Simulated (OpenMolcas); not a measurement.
# Au⁴⁺ among point charges: CASSCF and CASPT2 levels and susceptibility, part 2 of 2

How does a field of 3 point charges split the states of Au⁴⁺, and what χT follows?

OpenMolcas 26.06; ANO-RCC-VTZP, DKH2, active space 7 electrons in 5 orbitals (5d), orbitals: per spin and parity. Surroundings: 3 point charges of -2 e arranged as a planar triangle (D3h), 1.79 Å from the ion. Earlier steps stand in the parts before.

### 6 CASPT2: IPEA 0.25, imaginary shift 0.1 (closed shells correlated: 4f 5s 5p)

a.inp reads:

```
>>> COPY JOB001 $Project.JobIph
&CASPT2
Multistate=10 1 2 3 4 5 6 7 8 9 10
NoMult
Frozen=23
IPEA=0.25
Imaginary=0.1
MaxIter=60
WThr=0.0 0.3 0.05
PrWF=0.5
NoMix
>>> COPY JOB002 $Project.JobIph
&CASPT2
Multistate=40 1 2 3 4 5 6 7 8 9 10 11 12 13 14 15 16 17 18 19 20 21 22
23 24 25 26 27 28 29 30 31 32 33 34 35 36 37 38 39 40
NoMult
Frozen=23
IPEA=0.25
Imaginary=0.1
MaxIter=60
WThr=0.0 0.3 0.05
PrWF=0.5
NoMix
```

The log of the run:

```text
Orbital specifications:
      -----------------------

      Symmetry species                           1
                                                 a
      Frozen orbitals                           23
      Inactive orbitals                         11
      Active orbitals                            5
      Secondary orbitals                        45
      Deleted orbitals                           0
      Number of basis functions                 84
Type of calculation                        SS-CASPT2
      Fock operator                              state-specific
      IPEA shift                                 0.25
      Real shift                                 0.00
      Imaginary shift                            0.10
      The input orbitals will be transformed to quasi-canonical
Reference energy:      -18997.0483126429
      E2 (Non-variational):      -0.5003389668
      Shift correction:          -0.0001233172
      E2 (Variational):          -0.5004622841
      Total energy:          -18997.5487749270
      Residual norm:              0.0000009598
      Reference weight:           0.93556
      Contributions to the CASPT2 correlation energy
      Active & Virtual Only:         -0.1370561164
      One Inactive Excited:          -0.2009366879
      Two Inactive Excited:          -0.1623461625
Reference energy:      -18997.0470918589
      E2 (Non-variational):      -0.5043461289
      Shift correction:          -0.0001291635
      E2 (Variational):          -0.5044752924
      Total energy:          -18997.5515671513
      Residual norm:              0.0000000361
      Reference weight:           0.93422
      Contributions to the CASPT2 correlation energy
      Active & Virtual Only:         -0.1405586133
      One Inactive Excited:          -0.2007204517
      Two Inactive Excited:          -0.1630670638
::    CASPT2 Root  1     Total energy: -18997.54877493
::    CASPT2 Root  2     Total energy: -18997.55156715
::    CASPT2 Root  3     Total energy: -18997.55156540
::    CASPT2 Root  4     Total energy: -18997.50830284
::    CASPT2 Root  5     Total energy: -18997.50885916
::    CASPT2 Root  6     Total energy: -18997.49478749
::    CASPT2 Root  7     Total energy: -18997.49475276
::    CASPT2 Root  8     Total energy: -18997.46802308
::    CASPT2 Root  9     Total energy: -18997.46803652
::    CASPT2 Root 10     Total energy: -18997.38316966
Orbital specifications:
      -----------------------

      Symmetry species                           1
                                                 a
      Frozen orbitals                           23
      Inactive orbitals                         11
      Active orbitals                            5
      Secondary orbitals                        45
      Deleted orbitals                           0
      Number of basis functions                 84
Type of calculation                        SS-CASPT2
      Fock operator                              state-specific
      IPEA shift                                 0.25
      Real shift                                 0.00
      Imaginary shift                            0.10
      The input orbitals will be transformed to quasi-canonical
Reference energy:      -18996.9806049154
      E2 (Non-variational):      -0.5071003609
      Shift correction:          -0.0001228420
      E2 (Variational):          -0.5072232029
      Total energy:          -18997.4878281183
      Residual norm:              0.0000006158
      Reference weight:           0.93424
      Contributions to the CASPT2 correlation energy
      Active & Virtual Only:         -0.1407053450
      One Inactive Excited:          -0.2041315229
      Two Inactive Excited:          -0.1622634930
Reference energy:      -18996.9806049150
      E2 (Non-variational):      -0.5071044905
      Shift correction:          -0.0001230477
      E2 (Variational):          -0.5072275381
      Total energy:          -18997.4878324532
      Residual norm:              0.0000006190
      Reference weight:           0.93421
      Contributions to the CASPT2 correlation energy
      Active & Virtual Only:         -0.1406710386
      One Inactive Excited:          -0.2041582539
      Two Inactive Excited:          -0.1622751979
::    CASPT2 Root  1     Total energy: -18997.48782812
::    CASPT2 Root  2     Total energy: -18997.48783245
::    CASPT2 Root  3     Total energy: -18997.49083312
::    CASPT2 Root  4     Total energy: -18997.49083283
::    CASPT2 Root  5     Total energy: -18997.49546832
::    CASPT2 Root  6     Total energy: -18997.49545175
::    CASPT2 Root  7     Total energy: -18997.48261216
::    CASPT2 Root  8     Total energy: -18997.48246596
::    CASPT2 Root  9     Total energy: -18997.47880224
::    CASPT2 Root 10     Total energy: -18997.47867205
::    CASPT2 Root 11     Total energy: -18997.47867200
::    CASPT2 Root 12     Total energy: -18997.46962187
::    CASPT2 Root 13     Total energy: -18997.46148134
::    CASPT2 Root 14     Total energy: -18997.46148073
::    CASPT2 Root 15     Total energy: -18997.43495183
::    CASPT2 Root 16     Total energy: -18997.43495415
::    CASPT2 Root 17     Total energy: -18997.43475448
::    CASPT2 Root 18     Total energy: -18997.43466048
::    CASPT2 Root 19     Total energy: -18997.42826916
::    CASPT2 Root 20     Total energy: -18997.41915123
::    CASPT2 Root 21     Total energy: -18997.41905553
::    CASPT2 Root 22     Total energy: -18997.41664244
::    CASPT2 Root 23     Total energy: -18997.41179305
::    CASPT2 Root 24     Total energy: -18997.41180062
::    CASPT2 Root 25     Total energy: -18997.40988238
::    CASPT2 Root 26     Total energy: -18997.40989544
::    CASPT2 Root 27     Total energy: -18997.40229282
::    CASPT2 Root 28     Total energy: -18997.40239185
::    CASPT2 Root 29     Total energy: -18997.38573462
::    CASPT2 Root 30     Total energy: -18997.38541969
```

This run took 43 s in all on 1 thread, shared host.

SS-CASPT2: lowest energy less the reference's lowest, -0.5033 hartree; reference weights 0.926 to 0.936.

States without spin-orbit coupling:

| state | degeneracy | E (cm-1) | free-ion L (%) |
| --- | --- | --- | --- |
| 4E | 2 | 0 | F (76) |
| 4A2 | 1 | 613 | F (90) |
| 4E | 2 | 9434 | F (100) |
| 2E | 2 | 12314 | G (37) |
| 4A1 | 1 | 12462 | F (100) |
| 4A2 | 1 | 12469 | F (100) |
| 2E | 2 | 13329 | H (100) |
| 2E | 2 | 13988 | G (65) |
| 2A2 | 1 | 15134 | G (63) |
| 2A1 | 1 | 15166 | G (62) |
| 2A2 | 1 | 15970 | P (78) |
| 2E | 2 | 15998 | D (49) |
| 2A1 | 1 | 17985 | D (57) |
| 4E | 2 | 18334 | P (76) |
| 2E | 2 | 19771 | G (61) |
| 2E | 2 | 25594 | H (65) |
| 2E | 2 | 25648 | G (52) |
| 2A1 | 1 | 27061 | G (53) |
| 2A1 | 1 | 29062 | H (57) |
| 2A2 | 1 | 29083 | H (58) |
| 2A2 | 1 | 29612 | H (66) |
| 2E | 2 | 30676 | H (46) |
| 2E | 2 | 31095 | D (52) |
| 2E | 2 | 32751 | H (70) |

With spin-orbit coupling:

| E (cm-1) | Degeneracy | Label | 2S+1 | g |
| --- | --- | --- | --- | --- |
| 0 | 2 | E1/2 | 4 | 1.32 6.11 6.11 |
| 100 | 2 | E3/2 | 4 | 0.00 0.00 4.02 |
| 2580 | 2 | E1/2 | 4 | 0.01 0.01 7.14 |
| 7010 | 2 | E1/2 | 4 | 0.02 0.02 8.87 |
| 7900 | 2 | E3/2 | 4 | 0.00 0.00 10.89 |
| 8030 | 2 | E3/2 | 4 | 0.00 0.00 4.68 |
| 8930 | 2 | E1/2 | 4 | 2.64 2.81 2.81 |
| 13130 | 2 | E1/2 | 4 | 0.45 0.45 1.04 |
| 14970 | 2 | E1/2 | 4 | 0.00 0.00 6.10 |
| 16520 | 2 | E3/2 | 4 | 0.00 0.00 3.15 |
| 19400 | 2 | E3/2 | 2 | 0.00 0.00 2.35 |
| 19440 | 2 | E1/2 | 4 | 0.23 1.79 1.79 |
| 19970 | 2 | E1/2 | 4 | 0.04 0.04 8.10 |
| 20630 | 2 | E1/2 | 4 | 1.27 1.32 1.32 |
| 21700 | 2 | E3/2 | 2 | 0.00 0.00 9.64 |
| 21740 | 2 | E1/2 | 4 | 0.01 0.01 6.29 |
| 21830 | 2 | E1/2 | 2 | 0.00 0.00 11.95 |
| 22580 | 2 | E1/2 | 2 | 0.17 0.17 5.07 |
| 23700 | 2 | E1/2 | 2 | 0.21 0.21 7.35 |
| 25400 | 2 | E1/2 | 2 | 0.65 3.73 3.73 |
| 25850 | 2 | E3/2 | 4 | 0.00 0.00 1.75 |
| 25860 | 2 | E1/2 | 4 | 0.00 0.00 5.74 |
| 27000 | 2 | E1/2 | 4 | 0.69 0.69 1.40 |
| 27410 | 2 | E3/2 | 4 | 0.00 0.00 3.69 |

Powder χT (cm³ K/mol): 2.45 at 2 K, 2.54 at 5 K, 2.68 at 10 K, 2.96 at 20 K, 3.58 at 50 K, 3.83 at 100 K, 3.85 at 150 K, 3.84 at 200 K, 3.83 at 250 K, 3.83 at 300 K.

### 7 The methods side by side

A. CASSCF
B. SS-CASPT2, IPEA 0.25, imaginary shift 0.1 (closed shells correlated: 4f 5s 5p)

| method | ground state | first state of that spin (cm-1) | first gap with spin-orbit (cm-1) | χT at 300 K |
| --- | --- | --- | --- | --- |
| A | 4A2 | 4E 267.9 | 550.3 | 3.79 |
| B | 4E | 4A2 612.6 | 100.5 | 3.83 |

### 8 Outcome

What follows sums up all 2 parts.

| quantity | value |
| --- | --- |
| method | SS-CASPT2, IPEA 0.25, imaginary shift 0.1 (closed shells correlated: 4f 5s 5p) |
| spin-free ground state | 4E, 2-fold in its orbital part |
| first state of the same spin within the active space | 4A2 at 613 cm⁻¹ |
| lowest level | 2-fold E1/2, g = 1.32, 6.11, 6.11 |
| next level | 100.5 cm⁻¹ |
| χT at 300 K | 3.83 cm³ K/mol |
| effective moment at 300 K | 5.53 μB |

Cost by method:

| method | time of its own steps | time with the reference |
| --- | --- | --- |
| A. CASSCF | 19 s | 19 s |
| B. SS-CASPT2, IPEA 0.25, imaginary shift 0.1, +4f 5s 5p | 43 s | 62 s |

Times are of one thread on a shared host.

The spin-free ground state (4E) comes to 76 % from free-ion F terms and keeps the highest spin of the shell. χT at 300 K is 3.83, against 1.88 cm³ K/mol for the spin alone, so orbital moment adds to it. An active space of the d shell alone favours high spin; real ions in strong fields can be low spin. CASPT2 does not keep the components of a term degenerate, and the means are used. The field of point charges can differ much from that of real complexes. With metal d orbitals alone active, the gaps between spin states are rough; where two lie within a few thousand cm-1, their order is open. Point charges carry no covalency, so the field is a model and not that of real ligands.
